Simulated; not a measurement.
# GaSiP (triplet): one geometry, many settings at distance Ga1–Si2 = 1.997 Å

Aim: run GaSiP (triplet) at one geometry under a spread of methods and options, and see what each costs and gives.

The runs use an electronic-structure code, Gaussian basis; the settings change from run to run.

34 further runs of the same task are left out: 3 for a known fault of the program, 2 for a mislabelled method, 21 that didn't finish, 8 set aside as unsound or not needed.

### Step 1. What is computed

The geometry derives from a PBE0/def2-TZVP stationary point (not a proven minimum). One bond is set to the value named and the two fragments are kept rigid. No spin-orbit coupling is included. The filled d shell of Ga may be among the frozen orbitals whatever the setting's name suggests; the logs give the count.

3 atoms, charge 0, spin multiplicity 3.

Atoms are counted from 1 here; the program's logs count them from 0.

Bond lengths: Ga1–Si2 1.997 Å, Si2–P3 2.106 Å. Angles: Ga1–Si2–P3 180.0°.

### Step 2. BCCD(T) on ROHF/cc-pVDZ

File in.yaml:

```yaml
crystal:
  periodic: [false, false, false]
  atoms:
    - {symbol: Ga, position_ang: [0.000000, 0.000000, -2.033433]}
    - {symbol: Si, position_ang: [0.000000, 0.000000, -0.036433]}
    - {symbol: P, position_ang: [0.000000, 0.000000, 2.069867]}
basis:
  gaussian: {orbitals: cc-pVDZ}
magnetization: {spin_polarized: false, initial_magnetization: 2}
correlation: {method: bccd_t, electrons: outside_noble_gas}
scf: {lower_state_search: off}
output: {forces: true}
```

Started as:

```sh
dft run in.yaml --threads 1 --pin off --events-out ev --progress --plain --max-ram 2393MiB
```

Standard output:

```text
Functional definition: HF
  name "HF"
  cite "Fock, Z. Phys. 61, 126 (1930) doi:10.1007/BF01340294"
  parent pbe
  exchange = exact_x
  correlation = 0
these checks for a lower state are left out or cut short: starts, cluster_reference, orbital_swaps, neighbouring_geometries, increment
701 factors; integrals over basis functions are off by at most 1.0e-3 eV
mean field evaluation 1: about -69461.0066 eV, gradient 1.4e1 eV
mean field evaluation 2: about -69461.1785 eV, gradient 1.4e1 eV
mean field evaluation 4: about -69462.9247 eV, gradient 2.8e0 eV
mean field evaluation 8: about -69463.2869 eV, gradient 1.0e0 eV
mean field evaluation 16: about -69463.4294 eV, gradient 3.2e-1 eV
mean field -69463.43851722 eV, -2552.7342814980 hartree, gradient 7.5e-6 eV, S^2 2.000000; 0 other end points of the search recorded, 0 dependent functions left out
24 core orbitals not correlated: weight in the atoms' cores, before any rotation towards them, 0.997 or more for the frozen orbitals, at most 0.002 for the correlated occupied ones
reference -69463.43851722 eV, -2552.7342814980 hartree; 7, 5 occupied and 32, 34 virtual orbitals, 701 factors
second order -6.46643087 eV of doubles, -0.04965935 eV of singles
cycle   1  -6.79786971 eV  change   -2.8e-1 eV  update   1.6e-1
cycle   2  -7.17874709 eV  change   -3.8e-1 eV  update   6.4e-2
cycle   3  -7.32307494 eV  change   -1.4e-1 eV  update   5.5e-2
cycle   4  -7.34347416 eV  change   -2.0e-2 eV  update   3.6e-2
cycle   5  -7.32751865 eV  change    1.6e-2 eV  update   2.6e-2
cycle   6  -7.33445171 eV  change   -6.9e-3 eV  update   1.5e-2
cycle   7  -7.32229472 eV  change    1.2e-2 eV  update   9.4e-3
cycle   8  -7.32942525 eV  change   -7.1e-3 eV  update   5.1e-3
cycle   9  -7.32355974 eV  change    5.9e-3 eV  update   3.7e-3
cycle  10  -7.32626864 eV  change   -2.7e-3 eV  update   2.9e-3
cycle  11  -7.32407674 eV  change    2.2e-3 eV  update   2.4e-3
cycle  12  -7.32465374 eV  change   -5.8e-4 eV  update   1.9e-3
cycle  13  -7.32511788 eV  change   -4.6e-4 eV  update   1.6e-3
cycle  14  -7.32633591 eV  change   -1.2e-3 eV  update   1.1e-3
cycle  15  -7.32606188 eV  change    2.7e-4 eV  update   6.7e-4
cycle  16  -7.32555049 eV  change    5.1e-4 eV  update   3.2e-4
cycle  17  -7.32532896 eV  change    2.2e-4 eV  update   1.5e-4
cycle  18  -7.32545010 eV  change   -1.2e-4 eV  update   8.4e-5
cycle  19  -7.32536861 eV  change    8.1e-5 eV  update   4.2e-5
cycle  20  -7.32541304 eV  change   -4.4e-5 eV  update   2.4e-5
cycle  21  -7.32539519 eV  change    1.8e-5 eV  update   1.1e-5
cycle  22  -7.32540214 eV  change   -6.9e-6 eV  update   5.3e-6
cycle  23  -7.32540296 eV  change   -8.3e-7 eV  update   2.4e-6
cycle  24  -7.32540423 eV  change   -1.3e-6 eV  update   1.7e-6
cycle  25  -7.32540459 eV  change   -3.6e-7 eV  update   1.3e-6
cycle  26  -7.32540482 eV  change   -2.4e-7 eV  update   1.0e-6
cycle  27  -7.32540434 eV  change    4.8e-7 eV  update   8.2e-7
perturbative correction -0.60385407 eV, -0.0221912277 hartree
the calculation of the forces begins
Total energy: -69471.36777563 eV, -2553.0256763699 hartree
Atom 0 at     0.000000     0.000000    -2.033433 Å, force    -0.000000    -0.000000    -6.624600 eV/Å
Atom 1 at     0.000000     0.000000    -0.036433 Å, force    -0.000000     0.000000     7.473076 eV/Å
Atom 2 at     0.000000     0.000000     2.069867 Å, force    -0.000000    -0.000000    -0.848476 eV/Å
Dipole moment:     0.000000    -0.000000    -0.486471 e Å
Checks for a lower state left out: starts, cluster_reference, orbital_swaps, neighbouring_geometries, increment
```

It took 11 s on 1 thread of Arm Neoverse V1, shared host.

From the report: correlation -7.9293 eV; largest double amplitude 0.15.

### Step 3. MP2 on UHF/cc-pVDZ

File in.yaml:

```yaml
crystal:
  periodic: [false, false, false]
  atoms:
    - {symbol: Ga, position_ang: [0.000000, 0.000000, -2.033433]}
    - {symbol: Si, position_ang: [0.000000, 0.000000, -0.036433]}
    - {symbol: P, position_ang: [0.000000, 0.000000, 2.069867]}
basis:
  gaussian: {orbitals: cc-pVDZ}
magnetization: {spin_polarized: true, initial_magnetization: 2}
correlation: {method: mp2, electrons: outside_noble_gas}
scf: {lower_state_search: full}
```

Launched as before.

Standard output:

```text
Functional definition: HF
  name "HF"
  cite "Fock, Z. Phys. 61, 126 (1930) doi:10.1007/BF01340294"
  parent pbe
  exchange = exact_x
  correlation = 0
701 factors; integrals over basis functions are off by at most 1.0e-3 eV
mean field evaluation 1: about -69461.0247 eV, gradient 1.2e1 eV
mean field evaluation 2: about -69461.1967 eV, gradient 1.2e1 eV
mean field evaluation 4: about -69463.1824 eV, gradient 3.0e0 eV
mean field evaluation 8: about -69463.8105 eV, gradient 1.3e0 eV
mean field evaluation 16: about -69464.3457 eV, gradient 8.6e-3 eV
mean field evaluation 32: about -69464.3457 eV, gradient 2.4e-3 eV
mean field evaluation 64: about -69464.2427 eV, gradient 6.0e-2 eV
mean field evaluation 96: about -69464.3457 eV, gradient 2.3e-2 eV
mean field evaluation 128: about -69458.6530 eV, gradient 1.5e1 eV
mean field evaluation 160: about -69463.0112 eV, gradient 3.7e0 eV
mean field evaluation 192: about -69464.2345 eV, gradient 5.2e-1 eV
mean field evaluation 224: about -69463.9811 eV, gradient 3.4e0 eV
mean field evaluation 256: about -69463.7363 eV, gradient 3.7e-2 eV
mean field evaluation 288: about -69464.1077 eV, gradient 1.5e0 eV
mean field evaluation 320: about -69459.1391 eV, gradient 6.0e-3 eV
mean field evaluation 352: about -69460.8617 eV, gradient 3.1e-2 eV
mean field evaluation 384: about -69462.3340 eV, gradient 5.2e0 eV
mean field evaluation 416: about -69416.6852 eV, gradient 1.2e2 eV
mean field evaluation 448: about -69402.5495 eV, gradient 2.0e2 eV
mean field evaluation 480: about -69463.8429 eV, gradient 5.8e-3 eV
mean field -69464.34568629 eV, -2552.7676193467 hartree, gradient 3.3e-6 eV, S^2 2.979784; 27 other end points of the search recorded, 0 dependent functions left out
24 core orbitals not correlated: weight in the atoms' cores, before any rotation towards them, 0.997 or more for the frozen orbitals, at most 0.002 for the correlated occupied ones
reference -69464.34568629 eV, -2552.7676193467 hartree; 7, 5 occupied and 32, 34 virtual orbitals, 701 factors
second order -5.10358847 eV of doubles, -0.00000000 eV of singles
Total energy: -69469.44927476 eV, -2552.9551727635 hartree
```

Wall time 24 s (1 thread of Arm Neoverse V1, shared host).

From the report: ⟨S²⟩ of the determinant 2.980 (pure triplet: 2.00). The determinant is far from a pure spin state, so its energy mixes those of several spin states (harmless only where they are near-degenerate, as at dissociation).

### Step 4. BCCD/cc-pVDZ

Changes to in.yaml since step 3:

```diff
@@ -9,3 +9,3 @@
 magnetization: {spin_polarized: true, initial_magnetization: 2}
-correlation: {method: mp2, electrons: outside_noble_gas}
-scf: {lower_state_search: full}
+hamiltonian: {xc: {name: PBE0}}
+correlation: {method: bccd, electrons: valence}
```

The command is unchanged.

Standard output:

```text
Functional definition: PBE0
  name "PBE0"
  cite "Adamo & Barone, J. Chem. Phys. 110, 6158 (1999) doi:10.1063/1.478522"
  cite "Perdew, Burke & Ernzerhof, Phys. Rev. Lett. 77, 3865 (1996) doi:10.1103/PhysRevLett.77.3865"
  parent pbe
  parameter a = 0.25
  parameter kappa = 0.804
  parameter beta = 0.06672455060314922
  exchange = (1 - a)*pbe_x(kappa = kappa, mu = beta*pi^2/3) + a*exact_x
  correlation = pbe_c(beta = beta)
701 factors; integrals over basis functions are off by at most 1.0e-3 eV
mean field evaluation 1: about -69523.5229 eV, gradient 1.5e1 eV
mean field evaluation 2: about -69523.5900 eV, gradient 1.5e1 eV
mean field evaluation 4: about -69525.3704 eV, gradient 6.4e0 eV
mean field evaluation 8: about -69525.7641 eV, gradient 3.1e-1 eV
mean field evaluation 16: about -69525.7659 eV, gradient 2.3e-2 eV
mean field evaluation 32: about -69525.7260 eV, gradient 1.0e0 eV
mean field evaluation 64: about -69525.1113 eV, gradient 4.9e0 eV
mean field evaluation 96: about -69517.9767 eV, gradient 8.0e0 eV
mean field -69525.78968419 eV, -2555.0256446213 hartree, gradient 2.8e-6 eV, S^2 2.250552; 9 other end points of the search recorded, 0 dependent functions left out
19 core orbitals not correlated: weight in the atoms' cores, before any rotation towards them, 1.000 or more for the frozen orbitals, at most 0.000 for the correlated occupied ones
reference -69463.20257305 eV, -2552.7256107097 hartree; 12, 10 occupied and 32, 34 virtual orbitals, 701 factors
second order -7.51382644 eV of doubles, -0.44888052 eV of singles
cycle   1  -7.50172141 eV  change    4.6e-1 eV  update   1.6e-1
cycle   2  -7.87944063 eV  change   -3.8e-1 eV  update   7.2e-2
cycle   3  -7.98095916 eV  change   -1.0e-1 eV  update   3.5e-2
cycle   4  -8.01833757 eV  change   -3.7e-2 eV  update   2.4e-2
cycle   5  -8.02557090 eV  change   -7.2e-3 eV  update   1.8e-2
cycle   6  -8.03189488 eV  change   -6.3e-3 eV  update   1.5e-2
cycle   7  -8.02880763 eV  change    3.1e-3 eV  update   1.2e-2
cycle   8  -8.03589010 eV  change   -7.1e-3 eV  update   9.7e-3
cycle   9  -8.04413142 eV  change   -8.2e-3 eV  update   7.4e-3
cycle  10  -8.02325216 eV  change    2.1e-2 eV  update   5.2e-3
cycle  11  -8.05484154 eV  change   -3.2e-2 eV  update   2.9e-3
cycle  12  -8.03136960 eV  change    2.3e-2 eV  update   4.5e-3
cycle  13  -8.02836678 eV  change    3.0e-3 eV  update   1.5e-3
cycle  14  -8.02702049 eV  change    1.3e-3 eV  update   7.7e-4
cycle  15  -8.02290860 eV  change    4.1e-3 eV  update   4.7e-4
cycle  16  -8.02474101 eV  change   -1.8e-3 eV  update   5.9e-4
cycle  17  -8.02667567 eV  change   -1.9e-3 eV  update   3.3e-4
cycle  18  -8.02649866 eV  change    1.8e-4 eV  update   1.1e-4
cycle  19  -8.02663674 eV  change   -1.4e-4 eV  update   5.7e-5
cycle  20  -8.02670477 eV  change   -6.8e-5 eV  update   2.5e-5
cycle  21  -8.02670325 eV  change    1.5e-6 eV  update   1.4e-5
WARN: the results are in doubt because among natural orbitals full CI differs from the method by -0.136 eV
Total energy: -69471.22927630 eV, -2553.0205866136 hartree
In doubt: among natural orbitals full CI differs from the method by -0.136 eV
```

It took 30 s on 1 thread of Arm Neoverse V1, shared host.

From the report: ⟨S²⟩ of the determinant 2.251 (pure triplet: 2.00); correlation -8.0267 eV; largest double amplitude 0.15. Mind the lines of doubt at the end of the log.

### Step 5. BCCD(T) on UHF/cc-pVDZ

Changes to in.yaml since step 4:

```diff
@@ -9,3 +9,2 @@
 magnetization: {spin_polarized: true, initial_magnetization: 2}
-hamiltonian: {xc: {name: PBE0}}
-correlation: {method: bccd, electrons: valence}
+correlation: {method: bccd_t, electrons: outside_noble_gas}
```

The command is unchanged.

Standard output:

```text
Functional definition: HF
  name "HF"
  cite "Fock, Z. Phys. 61, 126 (1930) doi:10.1007/BF01340294"
  parent pbe
  exchange = exact_x
  correlation = 0
701 factors; integrals over basis functions are off by at most 1.0e-3 eV
mean field evaluation 1: about -69461.0247 eV, gradient 1.2e1 eV
mean field evaluation 2: about -69461.1967 eV, gradient 1.2e1 eV
mean field evaluation 4: about -69463.1824 eV, gradient 3.0e0 eV
mean field evaluation 8: about -69463.8105 eV, gradient 1.3e0 eV
mean field evaluation 16: about -69464.3457 eV, gradient 8.6e-3 eV
mean field evaluation 32: about -69464.3457 eV, gradient 2.4e-3 eV
mean field evaluation 64: about -69463.7364 eV, gradient 1.2e-2 eV
mean field evaluation 96: about -69464.2429 eV, gradient 2.0e-6 eV
mean field evaluation 128: about -69464.2429 eV, gradient 3.4e-3 eV
mean field evaluation 160: about -69464.3457 eV, gradient 9.5e-5 eV
mean field evaluation 192: about -69463.8176 eV, gradient 4.5e0 eV
mean field evaluation 224: about -69463.8042 eV, gradient 1.9e0 eV
mean field evaluation 256: about -69463.8912 eV, gradient 2.7e-6 eV
mean field evaluation 288: about -69463.8565 eV, gradient 1.1e0 eV
mean field evaluation 320: about -69459.6955 eV, gradient 1.0e1 eV
mean field evaluation 352: about -69464.0177 eV, gradient 1.8e0 eV
mean field evaluation 384: about -69464.3457 eV, gradient 2.7e-3 eV
mean field evaluation 416: about -69464.2279 eV, gradient 3.0e-1 eV
mean field evaluation 448: about -69463.8912 eV, gradient 7.6e-4 eV
mean field evaluation 480: about -69464.3457 eV, gradient 3.0e-3 eV
mean field evaluation 512: about -69463.3177 eV, gradient 1.1e0 eV
mean field evaluation 544: about -69463.1198 eV, gradient 2.1e-2 eV
mean field evaluation 576: about -69462.9005 eV, gradient 2.1e0 eV
mean field evaluation 608: about -69464.2426 eV, gradient 4.5e-2 eV
mean field evaluation 640: about -69461.9024 eV, gradient 4.3e-3 eV
mean field evaluation 672: about -69463.2912 eV, gradient 4.4e-1 eV
mean field evaluation 704: about -69463.3899 eV, gradient 4.3e-3 eV
mean field evaluation 736: about -69463.2132 eV, gradient 7.4e-1 eV
mean field evaluation 768: about -69463.3232 eV, gradient 1.6e-2 eV
mean field evaluation 800: about -69462.0353 eV, gradient 4.6e-1 eV
mean field evaluation 832: about -69462.0619 eV, gradient 3.0e-2 eV
mean field evaluation 864: about -69462.0619 eV, gradient 1.7e-2 eV
mean field evaluation 896: about -69461.7218 eV, gradient 3.5e0 eV
mean field evaluation 928: about -69461.3421 eV, gradient 2.3e-1 eV
mean field evaluation 960: about -69461.3505 eV, gradient 3.6e-2 eV
mean field evaluation 992: about -69460.2897 eV, gradient 1.4e-2 eV
mean field evaluation 1024: about -69459.9739 eV, gradient 9.1e0 eV
mean field evaluation 1056: about -69463.5866 eV, gradient 5.6e-1 eV
mean field evaluation 1088: about -69463.1199 eV, gradient 3.2e-3 eV
mean field evaluation 1120: about -69463.1709 eV, gradient 2.4e0 eV
mean field evaluation 1152: about -69463.3898 eV, gradient 2.7e-2 eV
mean field evaluation 1184: about -69463.3233 eV, gradient 2.9e-4 eV
mean field evaluation 1216: about -69463.6702 eV, gradient 5.3e-1 eV
mean field evaluation 1248: about -69462.0486 eV, gradient 2.3e-1 eV
mean field evaluation 1280: about -69462.0613 eV, gradient 5.6e-2 eV
mean field evaluation 1312: about -69464.2429 eV, gradient 3.5e-3 eV
mean field evaluation 1344: about -69461.3157 eV, gradient 4.9e0 eV
mean field evaluation 1376: about -69460.9041 eV, gradient 1.2e0 eV
mean field evaluation 1408: about -69461.2146 eV, gradient 9.5e0 eV
mean field evaluation 1440: about -69463.5370 eV, gradient 9.4e-1 eV
mean field evaluation 1472: about -69463.3899 eV, gradient 1.4e-2 eV
mean field evaluation 1504: about -69463.3361 eV, gradient 5.1e-1 eV
mean field evaluation 1536: about -69463.1199 eV, gradient 5.3e-3 eV
mean field evaluation 1568: about -69463.5497 eV, gradient 3.4e-1 eV
mean field evaluation 1600: about -69464.2429 eV, gradient 6.4e-3 eV
mean field evaluation 1632: about -69463.2518 eV, gradient 7.8e-1 eV
mean field evaluation 1664: about -69463.3226 eV, gradient 8.1e-2 eV
mean field evaluation 1696: about -69461.3495 eV, gradient 9.1e-2 eV
mean field evaluation 1728: about -69461.3352 eV, gradient 9.0e-1 eV
mean field evaluation 1760: about -69462.0619 eV, gradient 1.3e-2 eV
mean field evaluation 1792: about -69462.0619 eV, gradient 1.9e-3 eV
mean field evaluation 1824: about -69461.7456 eV, gradient 6.9e-1 eV
mean field evaluation 1856: about -69460.6677 eV, gradient 4.7e-2 eV
mean field evaluation 1888: about -69459.1623 eV, gradient 1.3e1 eV
mean field evaluation 1920: about -69463.5433 eV, gradient 8.0e-4 eV
mean field evaluation 1952: about -69457.7424 eV, gradient 1.2e1 eV
mean field evaluation 1984: about -69463.5433 eV, gradient 4.8e-4 eV
mean field -69464.34568629 eV, -2552.7676193467 hartree, gradient 3.3e-6 eV, S^2 2.979784; 28 other end points of the search recorded, 0 dependent functions left out
determinant -69464.34568629 eV, -2552.7676193467 hartree, with singles and doubles -69470.73844605 eV, -2553.0025489345 hartree
determinant -69464.24285813 eV, -2552.7638404813 hartree, with singles and doubles -69470.74825620 eV, -2553.0029094509 hartree
determinant -69463.91734913 eV, -2552.7518782464 hartree, with singles and doubles -69470.27633138 eV, -2552.9855665337 hartree
determinant -69463.89121200 eV, -2552.7509177243 hartree, with singles and doubles -69470.31210035 eV, -2552.9868810191 hartree
determinant -69463.54330491 eV, -2552.7381323747 hartree, with singles and doubles -69470.36029162 eV, -2552.9886520155 hartree
determinant -69463.38990956 eV, -2552.7324951996 hartree, with singles and doubles -69469.56491247 eV, -2552.9594223709 hartree
determinant -69463.32327119 eV, -2552.7300462846 hartree, with singles and doubles -69469.51539146 eV, -2552.9576025076 hartree
determinant -69463.11988563 eV, -2552.7225720031 hartree, with singles and doubles -69469.85940177 eV, -2552.9702446532 hartree
determinant -69462.06191258 eV, -2552.6836922106 hartree, with singles and doubles -69468.63072876 eV, -2552.9250917529 hartree
determinant -69461.90244162 eV, -2552.6778317609 hartree, with singles and doubles -69468.86799928 eV, -2552.9338112836 hartree
determinant -69461.83100045 eV, -2552.6752063464 hartree, with singles and doubles -69469.09094517 eV, -2552.9420043938 hartree
determinant -69461.42366583 eV, -2552.6602370751 hartree, with singles and doubles -69468.44277555 eV, -2552.9181845999 hartree
determinant -69461.35074186 eV, -2552.6575571688 hartree, with singles and doubles -69468.94355897 eV, -2552.9365880509 hartree
determinant -69461.08707232 eV, -2552.6478674918 hartree, with singles and doubles -69468.68918211 eV, -2552.9272398736 hartree
determinant -69460.90063873 eV, -2552.6410161840 hartree, with singles and doubles -69468.10359378 eV, -2552.9057198994 hartree
determinant -69464.34568629 eV, -2552.7676193467 hartree, with singles and doubles -69470.80536055 eV, -2553.0050079972 hartree
determinant -69464.24285813 eV, -2552.7638404813 hartree, with singles and doubles -69470.81113712 eV, -2553.0052202823 hartree
determinant -69463.91734913 eV, -2552.7518782464 hartree, with singles and doubles -69470.33708845 eV, -2552.9877993150 hartree
determinant -69463.89121200 eV, -2552.7509177243 hartree, with singles and doubles -69470.34445682 eV, -2552.9880700974 hartree
determinant -69463.54330491 eV, -2552.7381323747 hartree, with singles and doubles -69470.36720466 eV, -2552.9889060650 hartree
mean field evaluation 2016: about -69464.2429 eV, gradient 1.9e-4 eV
24 core orbitals not correlated: weight in the atoms' cores, before any rotation towards them, 0.996 or more for the frozen orbitals, at most 0.002 for the correlated occupied ones
reference -69464.24285813 eV, -2552.7638404813 hartree; 7, 5 occupied and 32, 34 virtual orbitals, 701 factors
second order -5.37905141 eV of doubles, -0.00000000 eV of singles
cycle   1  -6.51009658 eV  change    5.8e-2 eV  update   7.9e-2
cycle   2  -6.56418766 eV  change   -5.4e-2 eV  update   2.5e-2
cycle   3  -6.54364919 eV  change    2.1e-2 eV  update   1.9e-2
cycle   4  -6.53081582 eV  change    1.3e-2 eV  update   1.5e-2
cycle   5  -6.52915793 eV  change    1.7e-3 eV  update   1.2e-2
cycle   6  -6.53486682 eV  change   -5.7e-3 eV  update   9.5e-3
cycle   7  -6.54132234 eV  change   -6.5e-3 eV  update   7.6e-3
cycle   8  -6.54637656 eV  change   -5.1e-3 eV  update   6.1e-3
cycle   9  -6.53793763 eV  change    8.4e-3 eV  update   4.4e-3
cycle  10  -6.53839370 eV  change   -4.6e-4 eV  update   2.6e-3
cycle  11  -6.52373879 eV  change    1.5e-2 eV  update   1.6e-3
cycle  12  -6.52934196 eV  change   -5.6e-3 eV  update   9.8e-4
cycle  13  -6.52722793 eV  change    2.1e-3 eV  update   5.0e-4
cycle  14  -6.52975666 eV  change   -2.5e-3 eV  update   4.0e-4
cycle  15  -6.52978077 eV  change   -2.4e-5 eV  update   1.8e-4
cycle  16  -6.52983170 eV  change   -5.1e-5 eV  update   1.1e-4
cycle  17  -6.52982539 eV  change    6.3e-6 eV  update   7.1e-5
cycle  18  -6.52990682 eV  change   -8.1e-5 eV  update   4.6e-5
cycle  19  -6.52990126 eV  change    5.6e-6 eV  update   2.7e-5
cycle  20  -6.52989689 eV  change    4.4e-6 eV  update   1.5e-5
cycle  21  -6.52990063 eV  change   -3.7e-6 eV  update   9.8e-6
cycle  22  -6.52989929 eV  change    1.3e-6 eV  update   6.8e-6
cycle  23  -6.52989906 eV  change    2.3e-7 eV  update   4.9e-6
cycle  24  -6.52989889 eV  change    1.7e-7 eV  update   3.6e-6
cycle  25  -6.52990008 eV  change   -1.2e-6 eV  update   2.9e-6
perturbative correction -0.60284473 eV, -0.0221541353 hartree
Total energy: -69471.37560294 eV, -2553.0259640185 hartree
```

Wall time 74 s (1 thread of Arm Neoverse V1, shared host).

From the report: ⟨S²⟩ of the determinant 2.842 (pure triplet: 2.00); correlation -7.1327 eV; largest double amplitude 0.15. The determinant is far from a pure spin state, so its energy mixes those of several spin states (harmless only where they are near-degenerate, as at dissociation).

[end of part 1 of 2]
